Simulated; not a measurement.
# LiCl: energies, forces and stress near the listed structure, part 2 of 2

How do energy, forces, pressure and gap of LiCl change under moves of single atoms, further strains and shifts, swapped elements, other functionals? Each case is one self-consistent run.

DFT PBE, scalar-relativistic, plane waves, PAW.

## Step 9: A distortion that keeps the symmetry

The COD entry's cell or inner coordinates are ideal or old and differ from later refinements, so a difference from it is no clean test against experiment.

The change: strain xx, yy, zz, yz, xz, xy = +3.0, +3.0, +3.0, +0.0, +0.0, +0.0 %.

input.yaml

```yaml
crystal:
  lattice:
    - [0.0, 2.6415489144, 2.6415489144]
    - [2.6415489144, 0.0, 2.6415489144]
    - [2.6415489144, 2.6415489144, 0.0]
  atoms:
    - { symbol: Li, position: [0.0, 0.0, 0.0] }
    - { symbol: Cl, position: [0.5, 0.5, 0.5] }
basis:
  ecutwfc: 420
kpoints:
  mp_grid: { grid: [8, 8, 8] }
hamiltonian:
  xc: pbe
scf:
  occupations: { method: gaussian, width: 0.02 }
output:
  forces: true
  stress: true
  eigenvalues: true
  populations: true
```

Launch:

```console
$ dft run input.yaml --threads 1 --pin off --max-ram 1331MiB --backend cpu --events-out ev --progress --plain --runs-dir out
```

Standard output, cut to the lines that bear on the results:

```text
Warning: RAYON_NUM_THREADS=1 ignored (pool sized by the plan → 1); use --threads N
[...]
Pseudopotentials: kind: paw
Pseudopotential: Li, paw, valence charge 3, recommended cutoff 420 eV (normal), Li.paw
Pseudopotential: Cl, paw, valence charge 7, recommended cutoff 420 eV (normal), Cl.paw
Functional definition: PBE
[...]
Crystal: 2 atoms, lattice volume = 36.864 Å³
Basis set: ecut = 420 eV, 725 PW (Γ), exchange–correlation on 50×50×50 points (8 copies of the dense FFT grid, shifted against one another)
Bands: 9, of which v1, the nominal top of the filled ones, is band 5 counted from 1 (4 counted from 0)
Symmetry: 48 space group operations
Space group: Fm-3m (ITA 225), of the structure as read, at distance tolerance 3.3e-5 Å
k-points: 29 of 512
[...]
SCF iter   1: F=—  HF=-1287.815341 eV  |F-HF|=—  |Δ(HF+E_count)|=         —  Δρ=2.06e-4  dr2=1.38e-5  ethr=1.77e-3  ⟨swp⟩=6.7  Hψ=1808  notcnv=0
[...]
SCF iter   6: F=-1287.815289 eV  HF=-1287.815289 eV  |F-HF|=3.28e-8  |Δ(HF+E_count)|=   1.56e-7  Δρ=8.85e-6  dr2=4.48e-8  ethr=1.00e-9  ⟨swp⟩=2.1  Hψ=900  notcnv=0
[...]
SCF converged after 6 iterations
Free energy (F): -1287.815289 eV
[...]
E sigma→0 (E₀):  -1287.815289 eV
Fermi energy:    3.909004 eV
[...]
--- Forces (eV/Å), atoms counted from 1 ---
  atom   1  Li    -0.00000000     0.00000000     0.00000000
  atom   2  Cl     0.00000000    -0.00000000     0.00000000
[...]
--- Stress (GPa, compression-positive) ---
       -2.057482       0.000000       0.000000
        0.000000      -2.057482       0.000000
       -0.000000      -0.000000      -2.057482
  P = ⅓ Tr σ = -2.0575 GPa (-20.575 kbar)
--- Band table (eV; the first three rows and the last of 29) ---
  k-point 0: bands = ["-42.6968", "-12.1277", "0.9821", "0.9821", "0.9821", "6.8358", "12.7013", "12.7013", "12.7013"]
[...]
--- Löwdin populations: 2 sites ---
  site symbol       q [e]
     0     Li      2.3140
     1     Cl      7.6284
  spilling = 0.005760 (of n_electrons = 10.000000)
```

It took 0.91 s on 1 thread of an x86-64 CPU, shared host; peak memory 0.34 GiB.

Per atom:

| atom | Löwdin electrons |
| --- | --- |
| Li1 | 2.31 |
| Cl2 | 7.63 |

## Step 10: Variant: accuracy low, ecutwfc left out

input.yaml, as its differences from that of step 9:

```diff
@@ -8,4 +8,2 @@
     - { symbol: Cl, position: [0.5, 0.5, 0.5] }
-basis:
-  ecutwfc: 420
 kpoints:
@@ -18,4 +16,4 @@
   forces: true
+  eigenvalues: true
   stress: true
-  eigenvalues: true
-  populations: true
+accuracy: low
```

Launch:

```console
$ dft run input.yaml --threads 1 --pin off --max-ram 1331MiB --backend cpu --events-out ev --progress --plain --runs-dir out
```

Standard output, cut to the lines that bear on the results:

```text
Warning: RAYON_NUM_THREADS=1 ignored (pool sized by the plan → 1); use --threads N
[...]
[... 4 set-up lines as earlier in the session ...]
[...]
Crystal: 2 atoms, lattice volume = 36.864 Å³
Basis set: ecut = 420 eV, 725 PW (Γ), exchange–correlation on 50×50×50 points (8 copies of the dense FFT grid, shifted against one another)
Bands: 9, of which v1, the nominal top of the filled ones, is band 5 counted from 1 (4 counted from 0)
[... 2 set-up lines as earlier in the session ...]
k-points: 29 of 512
[...]
SCF iter   1: F=—  HF=-1287.815341 eV  |F-HF|=—  |Δ(HF+E_count)|=         —  Δρ=2.06e-4  dr2=1.38e-5  ethr=1.77e-3  ⟨swp⟩=6.7  Hψ=1808  notcnv=0
[...]
SCF iter   6: F=-1287.815289 eV  HF=-1287.815289 eV  |F-HF|=3.28e-8  |Δ(HF+E_count)|=   1.56e-7  Δρ=8.85e-6  dr2=4.48e-8  ethr=1.00e-9  ⟨swp⟩=2.1  Hψ=900  notcnv=0
[...]
SCF converged after 6 iterations
Free energy (F): -1287.815289 eV
[...]
E sigma→0 (E₀):  -1287.815289 eV
Fermi energy:    3.909004 eV
[...]
--- Forces (eV/Å), atoms counted from 1 ---
  atom   1  Li    -0.00000000     0.00000000     0.00000000
  atom   2  Cl     0.00000000     0.00000000    -0.00000000
[...]
--- Stress (GPa, compression-positive) ---
       -2.057482      -0.000000       0.000000
       -0.000000      -2.057482       0.000000
        0.000000       0.000000      -2.057482
  P = ⅓ Tr σ = -2.0575 GPa (-20.575 kbar)
--- Band table (eV; the first three rows and the last of 29) ---
  k-point 0: bands = ["-42.6968", "-12.1277", "0.9821", "0.9821", "0.9821", "6.8358", "12.7013", "12.7013", "12.7013"]
[...]
```

Run time: 0.63 s. Hardware: 1 thread of an x86-64 CPU, shared host; peak memory 0.32 GiB.

| run | ending | energy change | pressure (GPa) | gap (eV) | force (eV/Å) | cycles | time |
| --- | --- | --- | --- | --- | --- | --- | --- |
| step 9 | converged | 0 | -2.1 | 5.85 | 0.00 | 6 | 0.91 s |
| variant | converged | 0.0 meV/atom | -2.1 | 5.85 | 0.00 | 6 | 0.63 s |

The changed keys (accuracy and ecutwfc) make no visible difference here (energy 0.0 meV/atom).

## Step 11: Summary of results

The summary covers parts 1 to 2.

```
step                                          case  energy (meV/atom)  pressure (GPa)  largest force (eV/Å)  gap on the mesh (eV)
                          listed cell, run earlier                  0             0.4                  0.00                  6.33
   3   one element swapped, cell strained: Li → Na                n/a            -1.6                  0.00                  4.70
   4                a distortion of lower symmetry              +63.3            -1.4                  0.00                  5.22
   5                    a change within a subgroup              +45.6            -3.0                  0.00                  5.19
   7                                one atom moved               +9.0             1.0                  0.17                  6.29
   8  another functional, on a distorted cell: LDA                n/a            -3.0                  0.00                  6.05
   9          a distortion that keeps the symmetry               +9.0            -2.1                  0.00                  5.85
```

Energies are counted from the listed cell, with the smearing taken to zero. Other atoms or functionals have another zero of energy (n/a). 

In words: The listed cell carries 0.4 GPa and forces up to 0.00 eV/Å at this level, so it is close to this functional's equilibrium. The comparable points lie above the listed cell. The costliest is step 4, at 63 meV/atom. Among the distorted cells of the listed formula and level the largest force, 0.17 eV/Å, comes in step 7, shared by 2 atoms. The pressure is 1.0 GPa in the smallest cell and -3.0 GPa in the largest; between them shape and moved atoms count too. Among the distorted cells of the listed formula and level the gap runs from 5.19 eV to 6.29 eV.

The gaps are Kohn-Sham values of a semilocal functional, not quasiparticle or optical gaps. Such gaps usually fall short of the measured ones.
